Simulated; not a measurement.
# MoS2: single point

The task, for MoS2: 2 runs in a chain (single point).

Method: DFT LDA, scalar-relativistic, plane waves, PAW, and further levels as typed in the inputs.

**What was measured.**

“Multiwavelength excitation Raman Scattering Analysis of bulk and 2 dimensional MoS2: Vibrational properties of atomically thin MoS2 layers”, 2015, arxiv:1506.03228 reports, for a bulk crystal of MoS2 at 300 K: band gap 1.3 eV (indirect).

The runs below are set against these values where they give the same quantity.

### 1 The starting structure

Symmetry: P6_3/mmc, No. 194, hexagonal system. Conventional cell: a = 3.169 Å, b = 3.169 Å, c = 12.324 Å, α = 90.00°, β = 90.00°, γ = 120.00°. Mo (site symmetry -6m2) is surrounded by 6 S at 2.41 Å. S (site symmetry 3m) has 3 Mo at 2.41 Å in its first shell of neighbours.

Structure file:

```cif
data_structure
_symmetry_space_group_name_H-M 'P 1'
_symmetry_Int_Tables_number 1
_cell_length_a 3.1690
_cell_length_b 3.1690
_cell_length_c 12.3240
_cell_angle_alpha 90.000
_cell_angle_beta 90.000
_cell_angle_gamma 120.000
_cell_volume 107.18
loop_
_atom_site_label
_atom_site_type_symbol
_atom_site_fract_x
_atom_site_fract_y
_atom_site_fract_z
_atom_site_occupancy
Mo1 Mo 0.33333 0.66667 0.25000 1
Mo2 Mo 0.66667 0.33333 0.75000 1
S1 S 0.33333 0.66667 0.62300 1
S2 S 0.66667 0.33333 0.12300 1
S3 S 0.33333 0.66667 0.87700 1
S4 S 0.66667 0.33333 0.37700 1
```

The structure rests on an entry of the Crystallography Open Database; cell or positions may have been set otherwise for this series.

### 2 Single point: MoS2, no spin

Contents of input.yaml:

```yaml
crystal:
  lattice:
    - [3.169, 0.0, 0.0]
    - [-1.5845, 2.7444345046, 0.0]
    - [0.0, 0.0, 12.324]
  atoms:
    - { symbol: Mo, position: [0.3333333333, 0.6666666667, 0.25] }
    - { symbol: Mo, position: [0.6666666667, 0.3333333333, 0.75] }
    - { symbol: S, position: [0.3333333333, 0.6666666667, 0.623] }
    - { symbol: S, position: [0.6666666667, 0.3333333333, 0.123] }
    - { symbol: S, position: [0.3333333333, 0.6666666667, 0.877] }
    - { symbol: S, position: [0.6666666667, 0.3333333333, 0.377] }
scf:
  occupations: { method: fixed }
output:
  forces: false
  stress: false
  eigenvalues: true
  eigenstates:
    kpoints:
      - [0.3333333333333, 0.3333333333333, 0]
      - [0, 0, 0]
      - [0.3333333333333, 0.3333333333333, 0.5]
    e_range: [-2.5, 3]
  write_density: true
  write_potential: true
  elf: true
  volumetric_format: npy
kpoints:
  mp_grid: { grid: [9, 9, 2] }
hamiltonian:
  xc: lda
```

The run is started by

```
dft run input.yaml --threads 8 --pin off --max-ram 32768MiB --backend cpu --events-out ev --progress --plain --runs-dir out
```

Log, shortened:

```text
Warning: RAYON_NUM_THREADS=8 ignored (pool sized by the plan → 8); use --threads N
[...]
Pseudopotentials: kind: paw
Pseudopotential: Mo, paw, valence charge 14, recommended cutoff 420 eV (normal), Mo.paw
Pseudopotential: S, paw, valence charge 6, recommended cutoff 420 eV (normal), S.paw
Functional definition: SPW92
[...]
Crystal: 6 atoms, lattice volume = 107.183 Å³
Basis set: ecut = 420 eV, 2081 PW (Γ)
Bands: 32, of which v1, the nominal top of the filled ones, is band 26 counted from 1 (25 counted from 0)
Symmetry: 24 space group operations
Space group: P63/mmc (ITA 194), of the structure as read, at distance tolerance 4.8e-5 Å
k-points: 24 of 162
[...]
SCF iter   1: F=—  HF=-13169.701664 eV  |F-HF|=—  |Δ(HF+E_count)|=         —  Δρ=7.58e-3  dr2=3.22e-2  ethr=1.77e-3  ⟨swp⟩=5.0  Hψ=2793  notcnv=0  defer=79
[...]
SCF iter   7: F=-13169.702911 eV  HF=-13169.702911 eV  |F-HF|=9.71e-10  |Δ(HF+E_count)|=   4.29e-8  Δρ=2.63e-6  dr2=8.27e-9  ethr=1.92e-10  ⟨swp⟩=8.0  Hψ=2463  notcnv=0
[...]
NSCF: frozen V_eff on 3 k-points
SCF converged after 7 iterations
Free energy (F): -13169.702911 eV
[...]
E sigma→0 (E₀):  -13169.702911 eV
Fermi energy:    10.669518 eV
[...]
--- Band table (eV; the first three rows and the last of 24) ---
[...]
```

Run time: 1.8 s. Hardware: 8 threads of Intel Xeon Platinum 8259CL at 2.50GHz (Skylake/Cascade Lake), shared host; peak memory 0.56 GiB.

Density in a lattice plane of the grid's cell (edges 3.17 and 12.32 Å, at 0.333 of the third edge), which holds Mo and S.

Ten even steps from '0' (0.04 e/Å³) to '9' (6.53 e/Å³):
```
000000
000000
000000
000252
000696
000252
000000
000000
000000
000000
000000
000111
000111
000000
010000
000000
000111
000111
000000
000000
```
Columns run along the first of these edges and rows up along the second, over one cell in 6 and 20 even steps from the bottom left corner. Atoms in the plane (fractional): Mo at (0.67, 0.75), S at (0.67, 0.12), S at (0.67, 0.38).

ELF in the same plane.

Ten even steps from '0' (0.02) to '9' (0.95):
```
464000
786202
676212
242474
222737
242474
676212
786202
464000
000131
404999
716838
616727
212666
242111
212666
616727
716838
404999
000131
```
Columns run along the first of these edges and rows up along the second, over one cell in 6 and 20 even steps from the bottom left corner. Atoms in the plane (fractional): Mo at (0.67, 0.75), S at (0.67, 0.12), S at (0.67, 0.38).

Both are smooth fields of the valence electrons: close to the nuclei they are not physical.

Maxima of ELF outside the ion cores: 0.95 beside S, off the lines to its neighbours, 0.9 Å from S; 0.86 on the S–Mo line, 0.8 Å from S.

### 3 Single point: LDA with spin-orbit coupling

Changes to input.yaml since step 2:

```diff
@@ -24,6 +24,2 @@
     e_range: [-2.5, 3]
-  write_density: true
-  write_potential: true
-  elf: true
-  volumetric_format: npy
 kpoints:
@@ -32 +28,4 @@
   xc: lda
+magnetization:
+  noncollinear: true
+  spin_orbit: true
```

The run is started by

```
dft run input.yaml --threads 8 --pin off --max-ram 32768MiB --backend cpu --events-out ev --progress --plain --runs-dir out
```

Log, shortened:

```text
Warning: RAYON_NUM_THREADS=8 ignored (pool sized by the plan → 8); use --threads N
[...]
Pseudopotentials: kind: paw_fr
Pseudopotential: Mo, paw_fr, valence charge 14, recommended cutoff 420 eV (normal), Mo.paw#standard-fr
Pseudopotential: S, paw_fr, valence charge 6, recommended cutoff 420 eV (normal), S.paw#standard-fr
Functional definition: SPW92
[...]
non-collinear run that drives no moment, with spin-orbit: no starting moment large enough to seed its density (crystal.atoms[].spin), no starting occupations that ask for one, no magnetisation constraint and no magnetic field, so the semilocal B_xc is pinned to zero
Crystal: 6 atoms, lattice volume = 107.183 Å³
Basis set: ecut = 420 eV, 2081 PW (Γ)
Bands: 64, of which v1, the nominal top of the filled ones, is band 52 counted from 1 (51 counted from 0)
Symmetry: 24 space group operations + 24 with time reversal
[...]
SCF iter   8: F=-13171.977953 eV  HF=-13171.977953 eV  |F-HF|=4.95e-10  |Δ(HF+E_count)|=   7.88e-7  Δρ=5.22e-6  dr2=3.13e-8  dr2_m=0.00e0 (ungated)  ethr=1.92e-10  |M|=0.00e0 ∫|m|=0.00e0 μB  |m|>n=0.0e0 m-floor=0.0e0 τ_xc=0.0e0  ⟨swp⟩=9.2  Hψ=2913  notcnv=0
[...]
NSCF: frozen V_eff on 3 k-points
SCF converged after 8 iterations
Magnetization: |M| = 0.0000 μB,  M = (+0.0000, +0.0000, +0.0000) μB
Absolute magnetization: 0.0000 μB (∫|m|)
  site 0: m = (+0.0000, +0.0000, +0.0000) μB, |m| = 0.0000 μB  (R = 0.99 Å)
  site 1: m = (+0.0000, +0.0000, +0.0000) μB, |m| = 0.0000 μB  (R = 0.99 Å)
  site 2: m = (+0.0000, +0.0000, +0.0000) μB, |m| = 0.0000 μB  (R = 0.99 Å)
  site 3: m = (+0.0000, +0.0000, +0.0000) μB, |m| = 0.0000 μB  (R = 0.99 Å)
  site 4: m = (+0.0000, +0.0000, +0.0000) μB, |m| = 0.0000 μB  (R = 0.99 Å)
  site 5: m = (+0.0000, +0.0000, +0.0000) μB, |m| = 0.0000 μB  (R = 0.99 Å)
Free energy (F): -13171.977953 eV
[...]
E sigma→0 (E₀):  -13171.977953 eV
Fermi energy:    10.674645 eV
[...]
--- Band table (eV; the first three rows and the last of 24) ---
[...]
```

It took 6.8 s on 8 threads of Intel Xeon Platinum 8259CL at 2.50GHz (Skylake/Cascade Lake), shared host; peak memory 1.2 GiB.

### 4 The runs side by side

| step | level | volume (Å³/atom) | pressure (GPa) | energy (eV) | gap on the mesh (eV) | time |
| --- | --- | --- | --- | --- | --- | --- |
| 2 | LDA | 17.86 | n/a | -13169.703 | 0.89 | 1.8 s |
| 3 | LDA with spin-orbit coupling | 17.86 | n/a | -13171.978 | 0.88 | 6.8 s |

Totals of different systems or levels have different zeros; only balanced differences at one level mean anything.

**Reading.** Against the measured gap of MoS2, 1.3 eV (indirect; 300 K; “Multiwavelength excitation Raman Scattering Analysis of bulk and 2 dimensional MoS2: Vibrational properties of atomically thin MoS2 layers”, 2015, arxiv:1506.03228), the calculated 0.88 eV is off by -0.42 eV. 2 values of this kind are on record (1.3 to 1.32 eV); this one was drawn at random. It is a Kohn-Sham gap, without temperature or zero-point motion. Semilocal functionals usually fall short of measured gaps.
